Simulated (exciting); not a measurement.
# MoRh (P-6m2) in exciting: equation of state

Aim: energy against volume of MoRh in PBEsol, for its equilibrium volume and stiffness.

All numbers are computed with exciting sodium; they aren't measurements. Logs are shortened: lines on timing, memory, paths and dates and some standing lists are left out, and cuts for length are marked.

### 1 The crystal as given

It takes space group P-6m2 (No. 187, hexagonal). Conventional cell: a = 2.795 Å, b = 2.795 Å, c = 4.437 Å, α = 90.00°, β = 90.00°, γ = 120.00°. Around Rh (site symmetry -6m2) lie 6 Mo at 2.74 Å and 6 Rh at 2.80 Å. Mo (site symmetry -6m2) is surrounded by 6 Rh at 2.74 Å and 6 Mo at 2.80 Å.

The cell comes from a database or a generator and needn't be the stable form of this composition.

### 2 Equation of state, PBEsol, 14.11 Å³/atom (volume scaled by 0.94)

The input, input.xml:

```xml
<input>
  <title>MoRh</title>
  <structure speciespath="./" tshift="false">
    <crystal scale="1">
      <basevect>5.174763840127 0.000000000000 0.000000000000</basevect>
      <basevect>-2.587381920063 4.481476944091 0.000000000000</basevect>
      <basevect>0.000000000000 0.000000000000 8.214229530184</basevect>
    </crystal>
    <species speciesfile="Rh.xml" rmt="2.3">
      <atom coord="0.333333333300 0.666666666700 0.000000000000"/>
    </species>
    <species speciesfile="Mo.xml" rmt="2.3">
      <atom coord="0.000000000000 0.000000000000 0.500000000000"/>
    </species>
  </structure>
  <groundstate do="fromscratch" ngridk="11 11 6" rgkmax="9" gmaxvr="14" lmaxapw="10" lmaxmat="10" lmaxvr="8" xctype="GGA_PBE_SOL" stype="Fermi Dirac" swidth="0.00183747" nempty="18" ValenceRelativity="iora*" epsengy="1e-05" epspot="1e-05" maxscl="60" outputlevel="normal"/>
</input>
```

Potentials or basis: all-electron LAPW+lo, shipped species files, valence relativity iora*.

The run is started by

```sh
$ OMP_NUM_THREADS=1 exciting_smp
```

INFO.OUT:

```text
================================================================================
EXCITING SODIUM started
[... 10 lines left out ...]

 Lattice vectors (cartesian) :
      5.1747638401      0.0000000000      0.0000000000
     -2.5873819201      4.4814769441      0.0000000000
      0.0000000000      0.0000000000      8.2142295302

 Reciprocal lattice vectors (cartesian) :
      1.2141974980      0.7010172523     -0.0000000000
      0.0000000000      1.4020345046      0.0000000000
      0.0000000000     -0.0000000000      0.7649147475

 Unit cell volume                           :     190.4927868203
 Brillouin zone volume                      :       1.3021501632

 Species :    1 (Rh)
     parameters loaded from                 :    Rh.xml
     name                                   :    rhodium
     nuclear charge                         :     -45.00000000
     electronic charge                      :      45.00000000
     atomic mass                            :  187585.25100000
     muffin-tin radius                      :       2.30000000
     # of radial points in muffin-tin       :     400

     atomic positions (lattice) :
       1 :   0.33333333  0.66666667  0.00000000

 Species :    2 (Mo)
     parameters loaded from                 :    Mo.xml
     name                                   :    molybdenum
     nuclear charge                         :     -42.00000000
     electronic charge                      :      42.00000000
     atomic mass                            :  174887.92120000
     muffin-tin radius                      :       2.30000000
     # of radial points in muffin-tin       :     400

     atomic positions (lattice) :
       1 :   0.00000000  0.00000000  0.50000000

 Total number of atoms per unit cell        :       2

 Spin treatment                             :    spin-unpolarised

 Number of Bravais lattice symmetries       :      24
 Number of crystal symmetries               :      12

 k-point grid                               :      11   11    6
 Total number of k-points                   :     104
 k-point set is reduced with crystal symmetries

 R^MT_min * |G+k|_max (rgkmax)              :       9.00000000
 Species with R^MT_min                      :       1 (Rh)
 Maximum |G+k| for APW functions            :       3.91304348
 Maximum |G| for potential and density      :      14.00000000

 G-vector grid sizes                        :      24    24    40
 Total number of G-vectors                  :    8881

 Maximum angular momentum used for
     APW functions                          :      10
     computing H and O matrix elements      :      10
     potential and density                  :       8
     inner part of muffin-tin               :       2

 Total nuclear charge                       :     -87.00000000
 Total electronic charge                    :      87.00000000
 Total core charge                          :      56.00000000
 Total valence charge                       :      31.00000000

 Number of empty states                     :      18
 Total number of valence states             :      34

 Maximum Hamiltonian size                   :     240
 Maximum number of plane-waves              :     214
 Total number of local-orbitals             :      26

 Exchange-correlation type                  :      22
     PBEsol, Phys. Rev. Lett. 100, 136406 (2008)
     Generalised gradient approximation (GGA)

[... 20 lines left out ...]
+ SCF iteration number :    1                                                  +
++++++++++++++++++++++++++++++++++++++++++++++++++++++++++++++++++++++++++++++++
 Total energy                               :     -8809.81143013
 _______________________________________________________________
 Fermi energy                               :         0.53738052
 Kinetic energy                             :      9192.78229536
 Coulomb energy                             :    -17744.81331267
 Exchange energy                            :      -252.56325587
 Correlation energy                         :        -5.21715695

 DOS at Fermi energy (states/Ha/cell)       :        43.60278931

 Electron charges :
     core                                   :        56.00000000
     core leakage                           :         0.00000385
     valence                                :        31.00000000
     interstitial                           :         4.47033650
     charge in muffin-tin spheres :
                  atom     1    Rh          :        42.89714749
                  atom     2    Mo          :        39.63251601
     total charge in muffin-tins            :        82.52966350
     total charge                           :        87.00000000

++++++++++++++++++++++++++++++++++++++++++++++++++++++++++++++++++++++++++++++++
+ SCF iteration number :    2                                                  +
++++++++++++++++++++++++++++++++++++++++++++++++++++++++++++++++++++++++++++++++
 Total energy                               :     -8827.23117308
 _______________________________________________________________
 Fermi energy                               :         0.51868611
 Kinetic energy                             :      9183.00606035
 Coulomb energy                             :    -17751.95227802
 Exchange energy                            :      -253.06714512
 Correlation energy                         :        -5.21781028

 DOS at Fermi energy (states/Ha/cell)       :        39.22607322

 Electron charges :
     core                                   :        56.00000000
     core leakage                           :         0.00000372
     valence                                :        31.00000000
     interstitial                           :         4.13145004
     charge in muffin-tin spheres :
                  atom     1    Rh          :        43.61061224
                  atom     2    Mo          :        39.25793771
     total charge in muffin-tins            :        82.86854996
     total charge                           :        87.00000000

 RMS change in effective potential (target) :  0.118486      ( 0.100000E-04)
 Absolute change in total energy   (target) :   17.4197      ( 0.100000E-04)
 Charge distance                   (target) :  0.167898E-01  ( 0.100000E-04)

++++++++++++++++++++++++++++++++++++++++++++++++++++++++++++++++++++++++++++++++
+ SCF iteration number :    3                                                  +
++++++++++++++++++++++++++++++++++++++++++++++++++++++++++++++++++++++++++++++++
 Total energy                               :     -8826.06238860
 _______________________________________________________________
 Fermi energy                               :         0.51153498
 Kinetic energy                             :      9183.54635554
 Coulomb energy                             :    -17751.41344820
 Exchange energy                            :      -252.97830050
 Correlation energy                         :        -5.21699545

 DOS at Fermi energy (states/Ha/cell)       :        53.96356265

 Electron charges :
     core                                   :        56.00000000
     core leakage                           :         0.00000356
     valence                                :        31.00000000
     interstitial                           :         4.17493161
     charge in muffin-tin spheres :
                  atom     1    Rh          :        42.89266148
                  atom     2    Mo          :        39.93240691
     total charge in muffin-tins            :        82.82506839
     total charge                           :        87.00000000
[... 324 lines left out ...]
 DOS at Fermi energy (states/Ha/cell)       :        40.38703009

 Electron charges :
     core                                   :        56.00000000
     core leakage                           :         0.00000362
     valence                                :        31.00000000
     interstitial                           :         4.05103845
     charge in muffin-tin spheres :
                  atom     1    Rh          :        43.27494412
                  atom     2    Mo          :        39.67401743
     total charge in muffin-tins            :        82.94896155
     total charge                           :        87.00000000

 RMS change in effective potential (target) :  0.464537E-08  ( 0.100000E-04)
 Absolute change in total energy   (target) :  0.392008E-05  ( 0.100000E-04)
 Charge distance                   (target) :  0.470826E-08  ( 0.100000E-04)

++++++++++++++++++++++++++++++++++++++++++++++++++++++++++++++++++++++++++++++++
+ SCF iteration number :   16                                                  +
++++++++++++++++++++++++++++++++++++++++++++++++++++++++++++++++++++++++++++++++
 Total energy                               :     -8830.35856714
 _______________________________________________________________
 Fermi energy                               :         0.50428318
 Kinetic energy                             :      9180.65445669
 Coulomb energy                             :    -17752.67030791
 Exchange energy                            :      -253.12557425
 Correlation energy                         :        -5.21714167

 DOS at Fermi energy (states/Ha/cell)       :        40.38703262

 Electron charges :
     core                                   :        56.00000000
     core leakage                           :         0.00000362
     valence                                :        31.00000000
     interstitial                           :         4.05103842
     charge in muffin-tin spheres :
                  atom     1    Rh          :        43.27494415
                  atom     2    Mo          :        39.67401743
     total charge in muffin-tins            :        82.94896158
     total charge                           :        87.00000000

 RMS change in effective potential (target) :  0.631503E-08  ( 0.100000E-04)
 Absolute change in total energy   (target) :  0.102574E-05  ( 0.100000E-04)
 Charge distance                   (target) :  0.967734E-09  ( 0.100000E-04)

++++++++++++++++++++++++++++++++++++++++++++++++++++++++++++++++++++++++++++++++
| Convergency criteria checked for the last 2 iterations                       +
| Convergence targets achieved. Performing final SCF iteration                 +
++++++++++++++++++++++++++++++++++++++++++++++++++++++++++++++++++++++++++++++++
 Total energy                               :     -8830.35856689
 _______________________________________________________________
 Fermi energy                               :         0.50428318
 Kinetic energy                             :      9180.65445678
 Coulomb energy                             :    -17752.67030776
 Exchange energy                            :      -253.12557424
 Correlation energy                         :        -5.21714167

 DOS at Fermi energy (states/Ha/cell)       :        40.38703309

 Electron charges :
     core                                   :        56.00000000
     core leakage                           :         0.00000362
     valence                                :        31.00000000
     interstitial                           :         4.05103843
     charge in muffin-tin spheres :
                  atom     1    Rh          :        43.27494413
                  atom     2    Mo          :        39.67401745
     total charge in muffin-tins            :        82.94896157
     total charge                           :        87.00000000

++++++++++++++++++++++++++++++++++++++++++++++++++++++++++++++++++++++++++++++++
[... 9 lines left out ...]
| EXCITING SODIUM stopped                                                      =
================================================================================
```

Run time: 1.8 min. Hardware: 1 thread of Arm Neoverse V2, shared host; peak memory 0.13 GiB.

Results:

```yaml
Free_energy: -240286.3100 eV
Band_gap_on_the_k_mesh: none (metal or under the smearing width)
All_electrons_inside_the_program's_atomic_spheres: Rh 43.27; Mo 39.67 (radii Rh 2.3, Mo 2.3 bohr)
```

Caveat: the log's total energy holds no entropy term; the free energy is that total less TS from the occupations.

### 3 Equation of state, PBEsol, 14.41 Å³/atom (volume scaled by 0.96)

Edit input.xml of step 2 so:

```diff
@@ -4,5 +4,5 @@
     <crystal scale="1">
-      <basevect>5.174763840127 0.000000000000 0.000000000000</basevect>
-      <basevect>-2.587381920063 4.481476944091 0.000000000000</basevect>
-      <basevect>0.000000000000 0.000000000000 8.214229530184</basevect>
+      <basevect>5.211207039688 0.000000000000 0.000000000000</basevect>
+      <basevect>-2.605603519938 4.513037680751 0.000000000000</basevect>
+      <basevect>0.000000000000 0.000000000000 8.272078122998</basevect>
     </crystal>
```

Potentials or basis: all-electron LAPW+lo, shipped species files, valence relativity iora*.

The run is started by

```sh
$ OMP_NUM_THREADS=1 exciting_smp
```

Wall time 1.8 min (1 thread of Arm Neoverse V2, shared host); peak memory 0.13 GiB.

It converged, with:

```
Free energy                                       : -240286.3144 eV
Band gap on the k mesh                            : none (metal or under the smearing width)
All electrons inside the program's atomic spheres : Rh 43.24; Mo 39.64 (radii Rh 2.3, Mo 2.3 bohr)
```

Caveat: the log's total energy holds no entropy term; the free energy is that total less TS from the occupations.

### 4 Equation of state, PBEsol, 14.71 Å³/atom (volume scaled by 0.98)

Edit input.xml of step 3 so:

```diff
@@ -4,5 +4,5 @@
     <crystal scale="1">
-      <basevect>5.211207039688 0.000000000000 0.000000000000</basevect>
-      <basevect>-2.605603519938 4.513037680751 0.000000000000</basevect>
-      <basevect>0.000000000000 0.000000000000 8.272078122998</basevect>
+      <basevect>5.247147534305 0.000000000000 0.000000000000</basevect>
+      <basevect>-2.623573767152 4.544163062118 0.000000000000</basevect>
+      <basevect>0.000000000000 0.000000000000 8.329128740406</basevect>
     </crystal>
```

The run is started by

```sh
$ OMP_NUM_THREADS=1 exciting_smp
```

It took 1.8 min on 1 thread of Arm Neoverse V2, shared host; peak memory 0.13 GiB.

The run converged. Its results:

```yaml
Free_energy: -240286.2972 eV
Band_gap_on_the_k_mesh: none (metal or under the smearing width)
All_electrons_inside_the_program's_atomic_spheres: Rh 43.21; Mo 39.60 (radii Rh 2.3, Mo 2.3 bohr)
```

Caveat: the log's total energy holds no entropy term; the free energy is that total less TS from the occupations.

### 5 Equation of state, PBEsol, 15.01 Å³/atom

Edit input.xml of step 4 so:

```diff
@@ -4,5 +4,5 @@
     <crystal scale="1">
-      <basevect>5.247147534305 0.000000000000 0.000000000000</basevect>
-      <basevect>-2.623573767152 4.544163062118 0.000000000000</basevect>
-      <basevect>0.000000000000 0.000000000000 8.329128740406</basevect>
+      <basevect>5.282602309404 0.000000000000 0.000000000000</basevect>
+      <basevect>-2.641301154702 4.574867798008 0.000000000000</basevect>
+      <basevect>0.000000000000 0.000000000000 8.385408344452</basevect>
     </crystal>
```

The run is started by

```sh
$ OMP_NUM_THREADS=1 exciting_smp
```

Wall time 1.9 min (1 thread of Arm Neoverse V2, shared host); peak memory 0.13 GiB.

It converged, with:

- Free energy: -240286.2603 eV
- Band gap on the k mesh: none (metal or under the smearing width)
- All electrons inside the program's atomic spheres: Rh 43.18; Mo 39.57 (radii Rh 2.3, Mo 2.3 bohr)

Caveat: the log's total energy holds no entropy term; the free energy is that total less TS from the occupations.

### 6 Equation of state, PBEsol, 15.32 Å³/atom (volume scaled by 1.02)

Edit input.xml of step 5 so:

```diff
@@ -4,5 +4,5 @@
     <crystal scale="1">
-      <basevect>5.282602309404 0.000000000000 0.000000000000</basevect>
-      <basevect>-2.641301154702 4.574867798008 0.000000000000</basevect>
-      <basevect>0.000000000000 0.000000000000 8.385408344452</basevect>
+      <basevect>5.317587450144 0.000000000000 0.000000000000</basevect>
+      <basevect>-2.658793725072 4.605165818727 0.000000000000</basevect>
+      <basevect>0.000000000000 0.000000000000 8.440942468550</basevect>
     </crystal>
```

Potentials or basis: all-electron LAPW+lo, shipped species files, valence relativity iora*.

The run is started by

```sh
$ OMP_NUM_THREADS=1 exciting_smp
```

It took 1.9 min on 1 thread of Arm Neoverse V2, shared host; peak memory 0.13 GiB.

It converged, with:

| Property | Result |
| --- | --- |
| Free energy | -240286.2061 eV |
| Band gap on the k mesh | none (metal or under the smearing width) |
| All electrons inside the program's atomic spheres | Rh 43.16; Mo 39.54 (radii Rh 2.3, Mo 2.3 bohr) |

Caveat: the log's total energy holds no entropy term; the free energy is that total less TS from the occupations.

### 7 Equation of state, PBEsol, 15.62 Å³/atom (volume scaled by 1.04)

Edit input.xml of step 6 so:

```diff
@@ -4,5 +4,5 @@
     <crystal scale="1">
-      <basevect>5.317587450144 0.000000000000 0.000000000000</basevect>
-      <basevect>-2.658793725072 4.605165818727 0.000000000000</basevect>
-      <basevect>0.000000000000 0.000000000000 8.440942468550</basevect>
+      <basevect>5.352118206427 0.000000000000 0.000000000000</basevect>
+      <basevect>-2.676059103119 4.635070330815 0.000000000000</basevect>
+      <basevect>0.000000000000 0.000000000000 8.495755319146</basevect>
     </crystal>
```

The run is started by

```sh
$ OMP_NUM_THREADS=1 exciting_smp
```

Run time: 1.9 min. Hardware: 1 thread of Arm Neoverse V2, shared host; peak memory 0.13 GiB.

Results (log left out):

| Property | Result |
| --- | --- |
| Free energy | -240286.1359 eV |
| Band gap on the k mesh | none (metal or under the smearing width) |
| All electrons inside the program's atomic spheres | Rh 43.13; Mo 39.51 (radii Rh 2.3, Mo 2.3 bohr) |

Caveat: the log's total energy holds no entropy term; the free energy is that total less TS from the occupations.

### 8 Equation of state, PBEsol, 15.92 Å³/atom (volume scaled by 1.06)

Edit input.xml of step 7 so:

```diff
@@ -4,5 +4,5 @@
     <crystal scale="1">
-      <basevect>5.352118206427 0.000000000000 0.000000000000</basevect>
-      <basevect>-2.676059103119 4.635070330815 0.000000000000</basevect>
-      <basevect>0.000000000000 0.000000000000 8.495755319146</basevect>
+      <basevect>5.386209050341 0.000000000000 0.000000000000</basevect>
+      <basevect>-2.693104525171 4.664593867691 0.000000000000</basevect>
+      <basevect>0.000000000000 0.000000000000 8.549869869263</basevect>
     </crystal>
```

The run is started by

```sh
$ OMP_NUM_THREADS=1 exciting_smp
```

Wall time 2.5 min (1 thread of Arm Neoverse V2, shared host); peak memory 0.13 GiB.

Results (log left out):

| Item | Value |
| --- | --- |
| Free energy | -240286.0522 eV |
| Band gap on the k mesh | none (metal or under the smearing width) |
| All electrons inside the program's atomic spheres | Rh 43.11; Mo 39.48 (radii Rh 2.3, Mo 2.3 bohr) |

Caveat: the log's total energy holds no entropy term; the free energy is that total less TS from the occupations.

### 9 Equation of state, PBEsol

Potentials or basis: all-electron LAPW+lo, shipped species files, valence relativity iora*.

This step only gathers the single runs of the series.

What came out:

```
Equilibrium volume                        : 14.32 Å³/atom
Bulk modulus at fixed shape and positions : 288 GPa
Pressure derivative of the bulk modulus   : 4.4 (rough: it moves with the points fitted)
```

Energy against volume, from the lowest point:
```
volume (Å³/atom)  energy (meV/atom)
          14.114               2.20
          14.414               0.00
          14.715               8.60
          15.015              27.06
          15.315              54.19
          15.616              89.29
          15.916             131.12
```

Caveat: the cell was scaled at fixed shape and fractional positions, which overstates the stiffness of a crystal with free parameters, most of all of layers and chains.
